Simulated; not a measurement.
# KCl: response to strain, part 2 of 2

Aim: deform KCl (equal xx and yy strain of +2 %) and compute stress, forces and field gradients with LAPW, PAW and all-electron datasets made for the crystal.

DFT PBEsol; a database cell (COD). «Crystal datasets» are all-electron PAW datasets made for this crystal.

### Step 5. Datasets made for this crystal

Contents of input.yaml:

```yaml
crystal:
  lattice:
    - [0.0, 3.219222, 3.1561]
    - [3.219222, 0.0, 3.1561]
    - [3.219222, 3.219222, 0.0]
  atoms:
    - { symbol: K, position: [0.0, 0.0, 0.0] }
    - { symbol: Cl, position: [0.5, 0.5, 0.5] }
kpoints:
  mp_grid: { grid: [7, 7, 7] }
scf:
  occupations: { method: fermi_dirac, width: 0.03 }
hamiltonian:
  xc: pbesol
  pseudopotentials: { kind: all_electron, datasets: crystal }
output:
  forces: true
  stress: true
  eigenvalues: true
  efg: { contact_densities: true }
```

Run with:

```bash
$ dft run input.yaml --threads 1 --pin off --max-ram 3072MiB --backend cpu --events-out ev --progress --plain --runs-dir out
```

Standard output:

```text
hamiltonian.pseudopotentials.datasets: crystal makes datasets for this crystal and solves the spheres of its atoms anew in each pass: cutoff 220.0 eV, the density's 880.0 eV; for an error of 0.50 meV an atom under PBE, 1.0 meV for the cell; an energy difference from a run of another recipe may be off by several times the error for the cell, under r2SCAN by more, where some 0.1 meV an atom stays at smaller errors; Cl in spheres of 1.376 Å, 7 of its electrons in bands; K in spheres of 1.376 Å, 9 of its electrons in bands
Engine: dft
Pseudopotentials: kind: all_electron
Pseudopotential: K, paw, valence charge 9, recommended cutoff 220 eV (normal), Koelling and Harmon's equation, gaussian nucleus
Pseudopotential: Cl, paw, valence charge 7, recommended cutoff 220 eV (normal), Koelling and Harmon's equation, gaussian nucleus
Functional definition: PBEsol
  exchange = pbesol_x
  correlation = pbesol_c
Crystal: 2 atoms, lattice volume = 65.416 Å³
Basis set: ecut = 220 eV, 515 PW (Γ), exchange–correlation on 48×48×48 points (8 copies of the dense FFT grid, shifted against one another)
Bands: 12, of which v1, the nominal top of the filled ones, is band 8 counted from 1 (7 counted from 0)
Symmetry: 16 space group operations
Space group: I4/mmm (ITA 139), of the structure as read, at distance tolerance 4.0e-5 Å
k-points: 40 of 343
Non-local potential: K, projectors of the file, l = 0: 2, l = 1: 2, l = 2: 2
Non-local potential: Cl, projectors of the file, l = 0: 1, l = 1: 1
PAW form: soft (Blöchl's): semilocal exchange-correlation on the pseudo side does not see the compensation charge
PAW one-centre angular grid: K, 110 points (default); XC on its mesh's 1971 points in the sphere
PAW one-centre angular grid: Cl, 110 points (default); XC on its mesh's 1981 points in the sphere
Initial density: superposition of atomic densities (neutral atoms: chi_scale 0, normalization atom)
Initial wavefunctions: pseudopotential atomic-orbital guess
Functional: x = pbesol(κ = 0.804, μ = 0.12345679012345678), c = pbesol(β = 0.046)
iter 1 solved again at ethr=6.29e-3 eV; its pass at ethr=1.00e-1 eV (dr2=1.01e0 eV) is discarded
SCF iter   1: F=—  HF=-28906.393674 eV  |F-HF|=—  |Δ(HF+E_count)|=         —  Δρ=2.44e-2  dr2=9.91e-1  ethr=6.29e-3  ⟨swp⟩=4.5  Hψ=2758  notcnv=0
preconditioner: auto → none  [insulator: Δε(μ)=5.567 eV  Ē_g=15.239 eV  σ=0.030 eV  W_gap=1.00  n_scr=14 (ndim 8)  ℏωp=17.2 eV  f_vac=0.000  D(μ)=0.00/eV (n_scr^D=0)  ε∞_Penn≈2.3]
iter 2 solved again at ethr=4.42e-4 eV; its pass at ethr=6.19e-3 eV (dr2=7.08e-2 eV) is discarded
SCF iter   2: F=—  HF=-28906.105853 eV  |F-HF|=—  |Δ(HF+E_count)|=   2.88e-1  Δρ=1.17e-2  dr2=7.09e-2  ethr=4.42e-4  ⟨swp⟩=2.8  Hψ=2492  notcnv=0  defer=18
SCF iter   3: F=—  HF=-28906.106428 eV  |F-HF|=—  |Δ(HF+E_count)|=   5.75e-4  Δρ=4.36e-3  dr2=1.29e-2  ethr=4.42e-4  ⟨swp⟩=3.3  Hψ=1070  notcnv=0  defer=9
SCF iter   4: F=—  HF=-28906.113888 eV  |F-HF|=—  |Δ(HF+E_count)|=   7.46e-3  Δρ=5.21e-4  dr2=3.24e-4  ethr=8.07e-5  ⟨swp⟩=4.3  Hψ=1263  notcnv=0  defer=15
SCF iter   5: F=—  HF=-28906.114877 eV  |F-HF|=—  |Δ(HF+E_count)|=   9.89e-4  Δρ=2.08e-4  dr2=1.52e-5  ethr=2.02e-6  ⟨swp⟩=3.5  Hψ=1390  notcnv=0  defer=10
SCF iter   6: F=—  HF=-28906.114851 eV  |F-HF|=—  |Δ(HF+E_count)|=   2.59e-5  Δρ=4.42e-5  dr2=6.28e-7  ethr=9.53e-8  ⟨swp⟩=3.1  Hψ=1146  notcnv=0  defer=4
SCF iter   7: F=-28906.114852 eV  HF=-28906.114852 eV  |F-HF|=1.43e-8  |Δ(HF+E_count)|=   3.48e-7  Δρ=8.25e-6  dr2=6.00e-8  ethr=3.92e-9  ⟨swp⟩=3.1  Hψ=940  notcnv=0  defer=3
SCF 1 converged in 7 iterations: F = -28906.114852 eV  dr2 = 6.00e-8
  Residual-converged pass: ⟨swp⟩=3.0  Hψ=1103  notcnv=0  max |occ|·‖R‖ = 5.0e-6 eV (tolerance 5.3e-6 eV)  dr2=6.09e-8  dr2_onsite=1.72e-8  max |Δocc| = 0.0e0
SCF converged after 7 iterations
Free energy (F): -28906.114852 eV
Harris-Foulkes:  -28906.114852 eV  (|F-HF|=1.43e-8)
Internal energy: -28906.114852 eV  (E = F + TS)
E sigma→0 (E₀):  -28906.114852 eV
Past the cutoff: the bands carry plane waves up to 1.75 times it, of which those up to 1.5 times it add -0.000193 eV an atom, each by itself; the spheres take 0.000105 eV an atom off the energy for waves past 1.75 times it
By the cutoff:   a pressure is off by up to 0.005 GPa (1.2 times the spheres' own share and the shells' term, over an atom's volume, and 0.004 GPa: a bound that held against runs at twice the plane waves)
Past the cutoffs: a stress includes 0.0006 GPa for waves and charges beyond them, in addition to the slope of what the spheres take
In the spheres:  the bands' charges fall short by 6.3e-7 e at most (sound up to 1e-3)
Fermi energy:    3.364367 eV
--- Per-component energies (eV) ---
  The terms above E_closure are by the made datasets' own strengths, without shells solved beside the bands.
--- Forces (eV/Å), atoms counted from 1 ---
  atom   1  K     -0.00000000     0.00000000     0.00000000
  atom   2  Cl     0.00000000     0.00000000    -0.00000000
  max |Σ_I F_I| component: 9.47e-30 eV/Å
--- Stress (GPa, compression-positive) ---
       -1.261751       0.000000       0.000000
        0.000000      -1.261751       0.000000
        0.000000       0.000000      -0.768758
  P = ⅓ Tr σ = -1.0974 GPa (-10.974 kbar)
--- PAW observables at the nuclei: V_zz in 10²¹ V/m², potentials from the cell's mean, atoms counted from 1 ---
  atom   1  K  V_zz =    -0.331805   η = 0.0000   by run symmetry: allowed
            electrostatic potential = -2060.468446 V   contact ρ = 34705.343168 e/Å³
  atom   2  Cl V_zz =    -0.143968   η = 0.0000   by run symmetry: allowed
            electrostatic potential = -1770.904434 V   contact ρ = 24040.659621 e/Å³
--- Band table (eV; the first three rows and the last of 40) ---
  k-point 0: bands = ["-26.2674", "-11.1427", "-9.7937", "-9.7937", "-9.7931", "0.8913", "0.8913", "0.8999", "5.7707", "9.1089"]
  k-point 1: bands = ["-26.2658", "-11.1776", "-9.7958", "-9.7945", "-9.7496", "0.6648", "0.8330", "0.8373", "6.2342", "8.9869"]
  k-point 2: bands = ["-26.2622", "-11.2493", "-9.8005", "-9.7971", "-9.6574", "0.2309", "0.7075", "0.7088", "7.2630", "8.8915"]
  k-point 39: bands = ["-26.2559", "-11.0819", "-9.9089", "-9.8394", "-9.8099", "0.3033", "0.5488", "0.6430", "7.5626", "9.2434"]
```

It took 2.6 s on 1 thread of Intel Xeon 6975P-C (Granite Rapids), shared host; peak memory 0.41 GiB.

Read from it: pressure -1.10 GPa; gap on the k mesh 4.87 eV (an odd mesh misses the zone boundary); Vzz K1 -0.33 (η = 0.00), Cl2 -0.14 (η = 0.00) (10²¹ V/m²).

### Step 6. Side by side

Stress (GPa, compression positive):

```csv
method,xx,yy,zz,yz,xz,xy
LAPW,-1.26,-1.26,-0.77,0.00,0.00,0.00
PAW,-1.26,-1.26,-0.77,0.00,0.00,0.00
crystal datasets,-1.26,-1.26,-0.77,0.00,0.00,0.00
```

| method | pressure (GPa) | gap on the k mesh (eV) | Vzz K1 (10²¹ V/m²) | Vzz Cl2 (10²¹ V/m²) | SCF cycles, all passes |
| --- | --- | --- | --- | --- | --- |
| LAPW | -1.10 | 4.87 | – | – | 7 |
| PAW | -1.10 | 4.87 | -0.33 | -0.15 | 6 |
| crystal datasets | -1.10 | 4.87 | -0.33 | -0.14 | 7 |

### Step 7. Summary of results

This closing draws on all 2 parts.

| quantity | value |
| --- | --- |
| pressure | LAPW -1.10, PAW -1.10, crystal datasets -1.10 GPa |
| largest shear or deviatoric stress (LAPW) | 0.33 GPa |

The largest part of the stress beyond the pressure is 0.33 GPa in size, in the zz component; the atoms are carried along and not relaxed. No run of the undeformed cell stands beside it, so the pressure holds what the given cell had before the change. PAW: stress within 0.01 GPa of LAPW. Crystal datasets: stress within 0.01 GPa of LAPW.
